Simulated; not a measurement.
**BGeO (doublet): PBE, r2SCAN, PBE0, B3LYP, wB97M-V, B2PLYP, RPA-PBE over vertical spin and charge gaps, cc-pVTZ**

Aim: run BGeO (doublet) with these functionals over vertical spin and charge gaps, and hold them against the top wave-function level at the same points.

Method: cc-pVTZ, all electrons in the functionals, frozen cores in the correlation of double hybrids and RPA; program: unnamed code, Gaussian basis.

To be run: PBE, r2SCAN, PBE0, B3LYP, wB97M-V, B2PLYP, RPA-PBE, at charge 0, doublet; charge 0, quartet; charge 1, singlet; charge 1, triplet (not every functional at every point).

7 further runs of the same task are left out: 2 for a known fault of the program, 1 that didn't finish, 4 set aside as unsound or not needed.

### 1 The system

The geometry is a PBE0/def2-TZVP stationary point (not a proven minimum). No spin-orbit coupling is included. The filled d shell of Ge may be among the frozen orbitals whatever the setting's name suggests; the logs give the count.

3 atoms, charge 0, spin multiplicity 2.

Atoms are counted from 1 here; the program's logs count them from 0.

Bond lengths: B1–O2 1.282 Å, O2–Ge3 1.826 Å. Angles: B1–O2–Ge3 180.0°.

No dispersion term is added; wB97M-V holds VV10 nonlocal correlation. B3LYP takes the VWN-RPA correlation.

The geometry shown and the zero of energy belong to the point charge 0, doublet. The yardstick, UCCSDT(Q), and other wave-function levels (R restricted, U unrestricted, valence and pair active spaces) come from earlier runs.

### 2 PBE, charge 0, doublet

in.yaml

```yaml
crystal:
  periodic: [false, false, false]
  atoms:
    - {symbol: B, position_ang: [0.000000, 0.000000, -1.463800]}
    - {symbol: O, position_ang: [0.000000, 0.000000, -0.181300]}
    - {symbol: Ge, position_ang: [0.000000, 0.000000, 1.645100]}
basis:
  gaussian: {orbitals: cc-pVTZ}
magnetization: {spin_polarized: true, initial_magnetization: 1}
hamiltonian: {xc: {name: PBE}}
output: {orbitals: {seedname: orbitals}}
```

Run with:

```bash
$ dft run in.yaml --threads 2 --pin off --events-out ev --progress --plain --max-ram 16896MiB --backend cuda --devices 0, --max-vram 18GiB
```

The program printed, cut to the lines that bear on the results:

```text
Functional definition: PBE
  name "PBE"
  cite "Perdew, Burke & Ernzerhof, Phys. Rev. Lett. 77, 3865 (1996) doi:10.1103/PhysRevLett.77.3865"
  parent pbe
[...]
736 factors; their error is unknown
[...]
mean field -59230.11899199 eV, -2176.6667253389 hartree, gradient 1.6e-5 eV, S^2 0.752807; 9 other end points of the search recorded, 0 dependent functions left out
reference -59230.11902363 eV, -2176.6667265017 hartree; 23, 22 occupied and 80, 81 virtual orbitals, 736 factors
Total energy: -59230.11902363 eV, -2176.6667265017 hartree
```

Run time: 3.9 s. Hardware: 1 × H100 (card shared with other runs) with 2 threads of AMD EPYC 7R13, shared host; peak host memory 0.8 GiB.

From the report: ⟨S²⟩ of the determinant 0.753 (pure doublet: 0.75).

### 3 PBE, charge 0, quartet

Changes to in.yaml since step 2:

```diff
@@ -8,3 +8,3 @@
   gaussian: {orbitals: cc-pVTZ}
-magnetization: {spin_polarized: true, initial_magnetization: 1}
+magnetization: {spin_polarized: true, initial_magnetization: 3}
 hamiltonian: {xc: {name: PBE}}
```

Launched as before.

The program printed, cut to the lines that bear on the results:

```text
Functional definition: PBE
  name "PBE"
  cite "Perdew, Burke & Ernzerhof, Phys. Rev. Lett. 77, 3865 (1996) doi:10.1103/PhysRevLett.77.3865"
  parent pbe
[...]
736 factors; their error is unknown
[...]
mean field -59228.44887979 eV, -2176.6053498475 hartree, gradient 1.0e-5 eV, S^2 3.768102; 5 other end points of the search recorded, 0 dependent functions left out
reference -59228.44891678 eV, -2176.6053512072 hartree; 24, 21 occupied and 79, 82 virtual orbitals, 736 factors
Total energy: -59228.44891678 eV, -2176.6053512072 hartree
```

Wall time 9.5 s (1 × H100 (card shared with other runs) with 2 threads of AMD EPYC 7R13, shared host); peak host memory 0.81 GiB.

From the report: ⟨S²⟩ of the determinant 3.768 (pure quartet: 3.75).

From charge 0, doublet: +38.5 kcal/mol.

### 4 PBE, charge 1, singlet

Changes to in.yaml since step 3:

```diff
@@ -8,3 +8,3 @@
   gaussian: {orbitals: cc-pVTZ}
-magnetization: {spin_polarized: true, initial_magnetization: 3}
+total_charge: 1
 hamiltonian: {xc: {name: PBE}}
```

Run with:

```bash
$ dft run in.yaml --threads 1 --pin off --events-out ev --progress --plain --max-ram 2816MiB --backend cpu
```

The program printed, cut to the lines that bear on the results:

```text
Functional definition: PBE
  name "PBE"
  cite "Perdew, Burke & Ernzerhof, Phys. Rev. Lett. 77, 3865 (1996) doi:10.1103/PhysRevLett.77.3865"
  parent pbe
[...]
736 factors; their error is unknown
[...]
mean field -59222.26442531 eV, -2176.3780753377 hartree, gradient 1.5e-5 eV, S^2 0.000000; 9 other end points of the search recorded, 0 dependent functions left out
reference -59222.26445932 eV, -2176.3780765875 hartree; 22, 22 occupied and 81, 81 virtual orbitals, 736 factors
Total energy: -59222.26445932 eV, -2176.3780765875 hartree
```

Wall time 7 s (1 thread of AMD EPYC 7R13, shared host).

From charge 0, doublet: +181.1 kcal/mol.

### 5 PBE, charge 1, triplet

Changes to in.yaml since step 4:

```diff
@@ -9,2 +9,3 @@
 total_charge: 1
+magnetization: {spin_polarized: true, initial_magnetization: 2}
 hamiltonian: {xc: {name: PBE}}
```

Run with:

```bash
$ dft run in.yaml --threads 2 --pin off --events-out ev --progress --plain --max-ram 16896MiB --backend cuda --devices 0, --max-vram 18GiB
```

The program printed, cut to the lines that bear on the results:

```text
Functional definition: PBE
  name "PBE"
  cite "Perdew, Burke & Ernzerhof, Phys. Rev. Lett. 77, 3865 (1996) doi:10.1103/PhysRevLett.77.3865"
  parent pbe
[...]
736 factors; their error is unknown
[...]
mean field -59221.64823975 eV, -2176.3554309359 hartree, gradient 1.8e-5 eV, S^2 2.011906; 3 other end points of the search recorded, 0 dependent functions left out
reference -59221.64827979 eV, -2176.3554324074 hartree; 23, 21 occupied and 80, 82 virtual orbitals, 736 factors
Total energy: -59221.64827979 eV, -2176.3554324074 hartree
```

Run time: 6 s. Hardware: 1 × H100 (card shared with other runs) with 2 threads of AMD EPYC 7R13, shared host; peak host memory 0.79 GiB.

From the report: ⟨S²⟩ of the determinant 2.012 (pure triplet: 2.00).

From charge 0, doublet: +195.3 kcal/mol.

### 6 r2SCAN, charge 0, doublet

Changes to in.yaml since step 5:

```diff
@@ -8,5 +8,3 @@
   gaussian: {orbitals: cc-pVTZ}
-total_charge: 1
-magnetization: {spin_polarized: true, initial_magnetization: 2}
-hamiltonian: {xc: {name: PBE}}
-output: {orbitals: {seedname: orbitals}}
+magnetization: {spin_polarized: true, initial_magnetization: 1}
+hamiltonian: {xc: {name: r2SCAN}}
```

Same command.

The program printed, cut to the lines that bear on the results:

```text
Functional definition: r2SCAN
  name "r2SCAN"
  cite "Furness, Kaplan, Ning, Perdew & Sun, J. Phys. Chem. Lett. 11, 8208 (2020) doi:10.1021/acs.jpclett.0c02405"
  cite "Furness, Kaplan, Ning, Perdew & Sun, J. Phys. Chem. Lett. 11, 9248 (2020) doi:10.1021/acs.jpclett.0c03077"
  parent r2scan
[...]
736 factors; their error is unknown
[...]
mean field -59240.04909286 eV, -2177.0316498149 hartree, gradient 3.2e-5 eV, S^2 0.756691; 12 other end points of the search recorded, 0 dependent functions left out
reference -59240.04910513 eV, -2177.0316502661 hartree; 23, 22 occupied and 80, 81 virtual orbitals, 736 factors
Total energy: -59240.04910513 eV, -2177.0316502661 hartree
```

It took 6 s on 1 × H100 (card shared with other runs) with 2 threads of AMD EPYC 7R13, shared host; peak host memory 0.82 GiB.

From the report: ⟨S²⟩ of the determinant 0.757 (pure doublet: 0.75).

### 7 r2SCAN, charge 0, quartet

Changes to in.yaml since step 6:

```diff
@@ -8,3 +8,4 @@
   gaussian: {orbitals: cc-pVTZ}
-magnetization: {spin_polarized: true, initial_magnetization: 1}
+magnetization: {spin_polarized: true, initial_magnetization: 3}
 hamiltonian: {xc: {name: r2SCAN}}
+output: {forces: true}
```

Same command.

The program printed:

```text
Functional definition: r2SCAN
  name "r2SCAN"
  cite "Furness, Kaplan, Ning, Perdew & Sun, J. Phys. Chem. Lett. 11, 8208 (2020) doi:10.1021/acs.jpclett.0c02405"
  cite "Furness, Kaplan, Ning, Perdew & Sun, J. Phys. Chem. Lett. 11, 9248 (2020) doi:10.1021/acs.jpclett.0c03077"
  parent r2scan
  parameter k0 = 0.174
  parameter k1 = 0.065
  parameter a1 = 4.9479
  exchange = r2scan_x(k0 = k0, k1 = k1, a1 = a1)
  correlation = r2scan_c
736 factors; their error is unknown
mean field evaluation 1: about -59233.2494 eV, gradient 3.9e1 eV
mean field evaluation 2: about -59178.0458 eV, gradient 1.1e2 eV
mean field evaluation 4: about -59228.2775 eV, gradient 3.4e1 eV
mean field evaluation 8: about -59238.5308 eV, gradient 2.0e-1 eV
mean field evaluation 16: about -59238.5241 eV, gradient 1.4e-4 eV
mean field evaluation 32: about -59236.7600 eV, gradient 6.1e-2 eV
mean field -59238.52409331 eV, -2176.9756071152 hartree, gradient 3.2e-5 eV, S^2 3.786784; 4 other end points of the search recorded, 0 dependent functions left out
the calculation of the forces begins
reference -59238.52410688 eV, -2176.9756076142 hartree; 24, 21 occupied and 79, 82 virtual orbitals, 736 factors
Total energy: -59238.52410688 eV, -2176.9756076142 hartree
Atom 0 at     0.000000     0.000000    -1.463800 Å, force     0.000000    -0.000000     1.526596 eV/Å
Atom 1 at     0.000000     0.000000    -0.181300 Å, force    -0.000000     0.000000    -2.399866 eV/Å
Atom 2 at     0.000000     0.000000     1.645100 Å, force     0.000000    -0.000000     0.873270 eV/Å
Dipole moment:     0.000000     0.000000    -0.466703 e Å
```

Run time: 7 s. Hardware: 1 × H100 (card shared with other runs) with 2 threads of AMD EPYC 7R13, shared host; peak host memory 0.83 GiB.

From the report: ⟨S²⟩ of the determinant 3.787 (pure quartet: 3.75).

From charge 0, doublet: +35.2 kcal/mol.

### 8 r2SCAN, charge 1, singlet

Changes to in.yaml since step 7:

```diff
@@ -8,3 +8,3 @@
   gaussian: {orbitals: cc-pVTZ}
-magnetization: {spin_polarized: true, initial_magnetization: 3}
+total_charge: 1
 hamiltonian: {xc: {name: r2SCAN}}
```

Run with:

```bash
$ dft run in.yaml --threads 1 --pin off --events-out ev --progress --plain --max-ram 2816MiB --backend cpu
```

The program printed, cut to the lines that bear on the results:

```text
Functional definition: r2SCAN
  name "r2SCAN"
  cite "Furness, Kaplan, Ning, Perdew & Sun, J. Phys. Chem. Lett. 11, 8208 (2020) doi:10.1021/acs.jpclett.0c02405"
  cite "Furness, Kaplan, Ning, Perdew & Sun, J. Phys. Chem. Lett. 11, 9248 (2020) doi:10.1021/acs.jpclett.0c03077"
  parent r2scan
[...]
736 factors; their error is unknown
[...]
WARN: the results are in doubt because the forces break the atoms' symmetry
Total energy: -59231.95998572 eV, -2176.7343806106 hartree
Atom 0 at     0.000000     0.000000    -1.463800 Å, force    -0.139845    -0.029892    -2.296898 eV/Å
Atom 1 at     0.000000     0.000000    -0.181300 Å, force     0.238045     0.050883     4.086565 eV/Å
Atom 2 at     0.000000     0.000000     1.645100 Å, force    -0.098200    -0.020991    -1.789667 eV/Å
Dipole moment:     0.039357     0.008413     0.821783 e Å
In doubt: the forces break the atoms' symmetry
```

Run time: 15 s. Hardware: 1 thread of AMD EPYC 7R13, shared host.

Mind the lines of doubt at the end of the log.

From charge 0, doublet: +186.5 kcal/mol.

### 9 r2SCAN, charge 1, triplet

Changes to in.yaml since step 8:

```diff
@@ -9,2 +9,3 @@
 total_charge: 1
+magnetization: {spin_polarized: true, initial_magnetization: 2}
 hamiltonian: {xc: {name: r2SCAN}}
```

Run with:

```bash
$ dft run in.yaml --threads 2 --pin off --events-out ev --progress --plain --max-ram 16896MiB --backend cuda --devices 0, --max-vram 18GiB
```

The program printed:

```text
Functional definition: r2SCAN
  name "r2SCAN"
  cite "Furness, Kaplan, Ning, Perdew & Sun, J. Phys. Chem. Lett. 11, 8208 (2020) doi:10.1021/acs.jpclett.0c02405"
  cite "Furness, Kaplan, Ning, Perdew & Sun, J. Phys. Chem. Lett. 11, 9248 (2020) doi:10.1021/acs.jpclett.0c03077"
  parent r2scan
  parameter k0 = 0.174
  parameter k1 = 0.065
  parameter a1 = 4.9479
  exchange = r2scan_x(k0 = k0, k1 = k1, a1 = a1)
  correlation = r2scan_c
736 factors; their error is unknown
mean field evaluation 1: about -59209.2215 eV, gradient 7.9e1 eV
mean field evaluation 2: about -59019.9676 eV, gradient 1.6e2 eV
mean field evaluation 4: about -59208.9828 eV, gradient 4.2e1 eV
mean field evaluation 8: about -59231.6556 eV, gradient 4.9e-1 eV
mean field evaluation 16: about -59231.6508 eV, gradient 9.2e-4 eV
mean field -59231.65080193 eV, -2176.7230183159 hartree, gradient 5.6e-5 eV, S^2 2.022414; 1 other end points of the search recorded, 0 dependent functions left out
the calculation of the forces begins
reference -59231.65081748 eV, -2176.7230188873 hartree; 23, 21 occupied and 80, 82 virtual orbitals, 736 factors
Total energy: -59231.65081748 eV, -2176.7230188873 hartree
Atom 0 at     0.000000     0.000000    -1.463800 Å, force     0.000000     0.000000     2.201042 eV/Å
Atom 1 at     0.000000     0.000000    -0.181300 Å, force    -0.000000    -0.000000    -3.215149 eV/Å
Atom 2 at     0.000000     0.000000     1.645100 Å, force     0.000000    -0.000000     1.014107 eV/Å
Dipole moment:     0.000000     0.000000    -0.781928 e Å
```

Wall time 4.9 s (1 × H100 (card shared with other runs) with 2 threads of AMD EPYC 7R13, shared host); peak host memory 0.82 GiB.

From the report: ⟨S²⟩ of the determinant 2.022 (pure triplet: 2.00).

From charge 0, doublet: +193.7 kcal/mol.

### 10 PBE0, charge 0, doublet

Changes to in.yaml since step 9:

```diff
@@ -8,5 +8,4 @@
   gaussian: {orbitals: cc-pVTZ}
-total_charge: 1
-magnetization: {spin_polarized: true, initial_magnetization: 2}
-hamiltonian: {xc: {name: r2SCAN}}
-output: {forces: true}
+magnetization: {spin_polarized: true, initial_magnetization: 1}
+hamiltonian: {xc: {name: PBE0}}
+output: {orbitals: {seedname: orbitals}}
```

Same command.

The program printed, cut to the lines that bear on the results:

```text
Functional definition: PBE0
  name "PBE0"
  cite "Adamo & Barone, J. Chem. Phys. 110, 6158 (1999) doi:10.1063/1.478522"
  cite "Perdew, Burke & Ernzerhof, Phys. Rev. Lett. 77, 3865 (1996) doi:10.1103/PhysRevLett.77.3865"
  parent pbe
[...]
793 factors; their error is unknown
[...]
mean field -59231.52887923 eV, -2176.7185377395 hartree, gradient 1.7e-5 eV, S^2 0.754377; 1 other end points of the search recorded, 0 dependent functions left out
reference -59231.52890311 eV, -2176.7185386168 hartree; 23, 22 occupied and 80, 81 virtual orbitals, 793 factors
Total energy: -59231.52890311 eV, -2176.7185386168 hartree
```

Wall time 2.3 s (1 × H100 (card shared with other runs) with 2 threads of AMD EPYC 7R13, shared host); peak host memory 0.81 GiB.

From the report: ⟨S²⟩ of the determinant 0.754 (pure doublet: 0.75).

### 11 PBE0, charge 0, quartet

Changes to in.yaml since step 10:

```diff
@@ -8,4 +8,4 @@
   gaussian: {orbitals: cc-pVTZ}
-magnetization: {spin_polarized: true, initial_magnetization: 1}
+magnetization: {spin_polarized: true, initial_magnetization: 3}
 hamiltonian: {xc: {name: PBE0}}
-output: {orbitals: {seedname: orbitals}}
+output: {forces: true, orbitals: {seedname: orbitals}}
```

Launched as before.

The program printed, cut to the lines that bear on the results:

```text
Functional definition: PBE0
  name "PBE0"
  cite "Adamo & Barone, J. Chem. Phys. 110, 6158 (1999) doi:10.1063/1.478522"
  cite "Perdew, Burke & Ernzerhof, Phys. Rev. Lett. 77, 3865 (1996) doi:10.1103/PhysRevLett.77.3865"
  parent pbe
[...]
793 factors; their error is unknown
[...]
mean field -59229.61938844 eV, -2176.6483652474 hartree, gradient 3.1e-5 eV, S^2 3.779867; 1 other end points of the search recorded, 0 dependent functions left out
[...]
reference -59229.61941602 eV, -2176.6483662608 hartree; 24, 21 occupied and 79, 82 virtual orbitals, 793 factors
Total energy: -59229.61941602 eV, -2176.6483662608 hartree
Atom 0 at     0.000000     0.000000    -1.463800 Å, force     0.000000     0.000000     2.298412 eV/Å
Atom 1 at     0.000000     0.000000    -0.181300 Å, force     0.000000    -0.000000    -3.479060 eV/Å
Atom 2 at     0.000000     0.000000     1.645100 Å, force    -0.000000     0.000000     1.180648 eV/Å
Dipole moment:     0.000000     0.000000    -0.539284 e Å
```

Wall time 4.7 s (1 × H100 (card shared with other runs) with 2 threads of AMD EPYC 7R13, shared host); peak host memory 0.82 GiB.

From the report: ⟨S²⟩ of the determinant 3.780 (pure quartet: 3.75).

From charge 0, doublet: +44.0 kcal/mol.

Orbitals, density, ELF and potential are computed afterwards from the orbital file.

Frontier orbitals at PBE0/cc-pVTZ (alpha spin), with the share of their density that lies nearest to each atom:

| orbital | energy (eV) | lies on |
| --- | --- | --- |
| HOMO | -4.58 | Ge3 69 %; B1 22 %; O2 9 % |
| LUMO | -1.76 | B1 57 %; O2 23 %; Ge3 20 % |

ELF in a plane through or near 3 of the atoms.

Ten even steps from '0' (0.00) to '9' (0.93):
```
0000000000000000012221000000
0000000000000000034544210000
0000001110000000157776530000
0000023332100000168888641000
0000134543211000268888752000
0000357765333321267888862000
0001578876556653244467873100
0002689974578886211224773100
0002789821388788236642574100
0002789629485178357462474100
0002789629584178356462474100
0002789810288788237742574100
0001689864578886212224773100
0001578876556653244467873100
0000357765333321267888862000
0000134543211000268888752000
0000023332100000168888641000
0000001110000000157776530000
0000000000000000134554210000
0000000000000000012221000000
```
The map spans 8.5 Å across and 5.2 Å up, centred on the molecule. Atoms in the plane (x, y in Å): B1 (-1.5, 0.0), O2 (-0.2, 0.0), Ge3 (1.6, 0.0).

log10 of the density (e/Å³) in the same plane.

Values, 10 rows by 14 columns:
```
-4.0 -4.0 -3.5 -3.2 -3.1 -3.2 -3.5 -3.1 -2.6 -2.4 -2.4 -2.6 -3.0 -3.6
-4.0 -3.6 -2.9 -2.4 -2.2 -2.3 -2.4 -2.3 -1.9 -1.6 -1.7 -1.9 -2.5 -3.1
-3.9 -3.2 -2.4 -1.8 -1.6 -1.6 -1.6 -1.6 -1.4 -1.1 -1.1 -1.5 -2.2 -2.9
-3.6 -2.8 -1.8 -1.1 -0.8 -0.7 -0.5 -0.6 -0.8 -0.4 -0.5 -0.9 -1.8 -2.6
-3.4 -2.5 -1.4 -0.6  0.0  0.1  0.6  0.5 -0.2  1.2  0.8 -0.5 -1.5 -2.4
-3.4 -2.5 -1.3 -0.5  0.7  0.7  0.9  0.8 -0.1  1.9  1.3 -0.4 -1.5 -2.4
-3.5 -2.6 -1.6 -0.8 -0.4 -0.3  0.1  0.0 -0.5  0.2  0.0 -0.7 -1.6 -2.5
-3.7 -3.0 -2.0 -1.5 -1.2 -1.1 -1.1 -1.1 -1.1 -0.8 -0.8 -1.2 -2.0 -2.7
-4.0 -3.3 -2.5 -2.0 -1.8 -1.8 -1.9 -1.8 -1.6 -1.3 -1.3 -1.6 -2.3 -2.9
-4.0 -3.8 -3.2 -2.9 -2.7 -2.8 -2.9 -2.7 -2.3 -2.0 -2.0 -2.3 -2.8 -3.3
```
The map spans 8.5 Å across and 5.2 Å up, centred on the molecule. Atoms in the plane (x, y in Å): B1 (-1.5, 0.0), O2 (-0.2, 0.0), Ge3 (1.6, 0.0).

On the surface of density 0.002 e/bohr³ the electrostatic potential runs from -0.42 V near Ge3 to 1.30 V near B1.

The spin density lies nearest to B1 46 %; Ge3 44 %; O2 11 % (both signs).

[end of part 1 of 3]
